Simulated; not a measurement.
Nudged elastic band run: Zn₆WO₆F₆

Input:

```yaml
crystal:
  lattice:
    - [5.575472, 0.0, 0.0]
    - [-2.787736, 5.394596, 0.0]
    - [0.0, 0.0, 17.426702]
  atoms:
    - { symbol: Zn, position: [0.3333333, 0.0, 0.0573832] }
    - { symbol: Zn, position: [0.65408852, 0.61346115, 0.05806338] }
    - { symbol: O, position: [0.37544232, 0.72712275, 0.08922654] }
    - { symbol: O, position: [0.37031031, 0.30838423, 0.02450854] }
    - { symbol: Zn, position: [1.0630004, 0.30414799, 0.08178382] }
    - { symbol: Zn, position: [0.9647047, 0.75535154, 0.19072645] }
    - { symbol: O, position: [0.95100164, 0.91798162, 0.09049413] }
    - { symbol: O, position: [0.82956038, 0.39648621, 0.13690238] }
    - { symbol: Zn, position: [0.54528503, 0.27066132, 0.21691568] }
    - { symbol: Zn, position: [0.44941066, 0.7479671, 0.20114266] }
    - { symbol: O, position: [0.30294142, 0.94901675, 0.24220196] }
    - { symbol: O, position: [0.62860755, 0.5951879, 0.24955516] }
    - { symbol: W, position: [0.56060894, 0.85617921, 0.46307339] }
    - { symbol: F, position: [0.74539827, 1.0367617, 0.37757181] }
    - { symbol: F, position: [0.74321921, 0.66717578, 0.45729857] }
    - { symbol: F, position: [0.83102835, 1.08123322, 0.52594129] }
    - { symbol: F, position: [0.37932897, 1.04669319, 0.46946278] }
    - { symbol: F, position: [0.28843664, 0.62909511, 0.4017322] }
    - { symbol: F, position: [0.37870072, 0.6817646, 0.54975868] }
basis:
  ecutwfc: 420.0
kpoints:
  mp_grid: { grid: [2, 2, 1] }
hamiltonian:
  xc: pbe
  pseudopotentials: { kind: paw, paw: { folder: soft_1 } }
scf:
  occupations: { method: fermi_dirac, width: 0.02 }
  lower_state_search: "off"
neb:
  images: 7
  f_tol: 0.05
  initial_path: idpp
  max_iterations: 39
  constraints: [{ sites: [0] }]
  final_atoms:
    - { symbol: Zn, position: [0.33333331, 0.0, 0.0573832] }
    - { symbol: Zn, position: [0.44902726, 0.51303895, 0.09954756] }
    - { symbol: O, position: [0.50143988, 0.81282478, 0.04315483] }
    - { symbol: O, position: [0.16966385, 0.19429904, 0.06963483] }
    - { symbol: Zn, position: [0.81163216, 0.04268042, 0.11144171] }
    - { symbol: Zn, position: [0.941081, 0.61464281, 0.20033623] }
    - { symbol: O, position: [0.67689767, 0.73489161, 0.18446634] }
    - { symbol: O, position: [0.69115571, 0.30361406, 0.13932494] }
    - { symbol: Zn, position: [0.55516242, 0.1384195, 0.23879767] }
    - { symbol: Zn, position: [0.3998638, 0.59670043, 0.27303826] }
    - { symbol: O, position: [0.26199603, 0.82353241, 0.2535289] }
    - { symbol: O, position: [0.52373873, 0.38106475, 0.32350047] }
    - { symbol: W, position: [0.5663945, 0.30907623, 0.42538806] }
    - { symbol: F, position: [-0.00913045, 0.31241098, 0.25915234] }
    - { symbol: F, position: [0.61641174, 0.04016707, 0.38891188] }
    - { symbol: F, position: [0.94007363, 0.50770455, 0.42298441] }
    - { symbol: F, position: [0.52061993, 0.57476997, 0.46145131] }
    - { symbol: F, position: [0.1985764, 0.10014615, 0.43737861] }
    - { symbol: F, position: [0.60974118, 0.22215411, 0.52579418] }
  order_check: true
```

Launched with:

```bash
$ dft run input.yaml --threads 2 --pin off --max-ram 5120MiB --backend cpu --events-out ev --progress --plain --runs-dir out
```

Output, in part (warnings, iteration lines):

```
NEB end point (image 0): max|allowed force component| = 1.046e-2 eV/Å (the criterion of neb.relax_end_points is 1.000e-2)
NEB end point (image 8): max|allowed force component| = 2.004e-2 eV/Å (the criterion of neb.relax_end_points is 1.000e-2)
NEB iter   1: max|band force component| = 3.152e0 eV/Å  barrier→ = 6.0703 eV  barrier← = 7.1013 eV  Δτ_max = 0.2000 Å  (177 SCF iters)
NEB iter   2: max|band force component| = 2.382e0 eV/Å  barrier→ = 4.2648 eV  barrier← = 5.2959 eV  Δτ_max = 0.2000 Å  (80 SCF iters)
NEB iter   3: max|band force component| = 7.502e0 eV/Å  barrier→ = 2.6272 eV  barrier← = 3.6583 eV  Δτ_max = 0.1079 Å  (74 SCF iters)
NEB iter   4: max|band force component| = 1.446e0 eV/Å  barrier→ = 1.8741 eV  barrier← = 2.9052 eV  Δτ_max = 0.2000 Å  (71 SCF iters)
NEB iter   5: max|band force component| = 4.503e0 eV/Å  barrier→ = 1.5114 eV  barrier← = 2.5425 eV  Δτ_max = 0.1011 Å  (71 SCF iters)
NEB iter   6: max|band force component| = 1.246e0 eV/Å  barrier→ = 1.0207 eV  barrier← = 2.0518 eV  Δτ_max = 0.2000 Å  (65 SCF iters)
NEB iter   7: max|band force component| = 1.081e0 eV/Å  barrier→ = 0.8149 eV  barrier← = 1.8459 eV  Δτ_max = 0.2000 Å  (68 SCF iters)
NEB iter   8: max|band force component| = 1.237e0 eV/Å  barrier→ = 0.8135 eV  barrier← = 1.8446 eV  Δτ_max = 0.1033 Å  (68 SCF iters)
[... lines left out ...]
NEB iter  39: max|band force component| = 3.248e-1 eV/Å  barrier→ = 0.2238 eV  barrier← = 1.2549 eV  CI = image 3  Δτ_max = 0.2000 Å  (62 SCF iters)
Error: NEB band did not converge after 39 iterations: max|band force component| = 3.25e-1 eV/Å (threshold 5.0e-2); raise `neb.max_iterations` in a new run, which can start from the last band evaluated (`neb.initial_path`, with `crystal.atoms` and `neb.final_atoms` set to its first and last images), …
```

The run ended unconverged. The band didn't meet its force threshold, so its energies are provisional: the largest band force was still 0.32 eV/Å, and over the last iterations the top moved between 0.22 and 0.25 eV. Neighbouring images lie up to 4.7 Å apart, so the band is torn or far too coarse. Inner images lie below an end point, which means an intermediate or an end that isn't the lowest structure nearby. Limits of this set-up: coarse k mesh, thin slab, slab without dipole correction, no dispersion correction for a molecule that may bind weakly.

Final band (atoms are numbered from 1 in the order of the input):

```csv
image,path coordinate (Å),energy (eV),Zn1–O7 (Å),O3–Zn10 (Å),Zn6–O12 (Å)
0,0.00,0.000,2.04,1.99,1.96
1,4.11,0.015,2.04,1.99,1.96
2,8.21,0.040,2.04,2.00,1.97
3,12.32,0.224,3.20,3.55,2.24
4,16.83,-0.268,3.65,4.38,2.11
5,21.34,-0.090,3.27,3.97,2.13
6,25.94,-1.072,3.63,4.17,3.46
7,30.59,-0.643,3.29,4.03,3.20
8,35.24,-1.031,3.74,4.17,3.00
```

Run time: 37 min on 2 threads of Arm Neoverse V2 (shared host), peak memory 1.8 GiB.
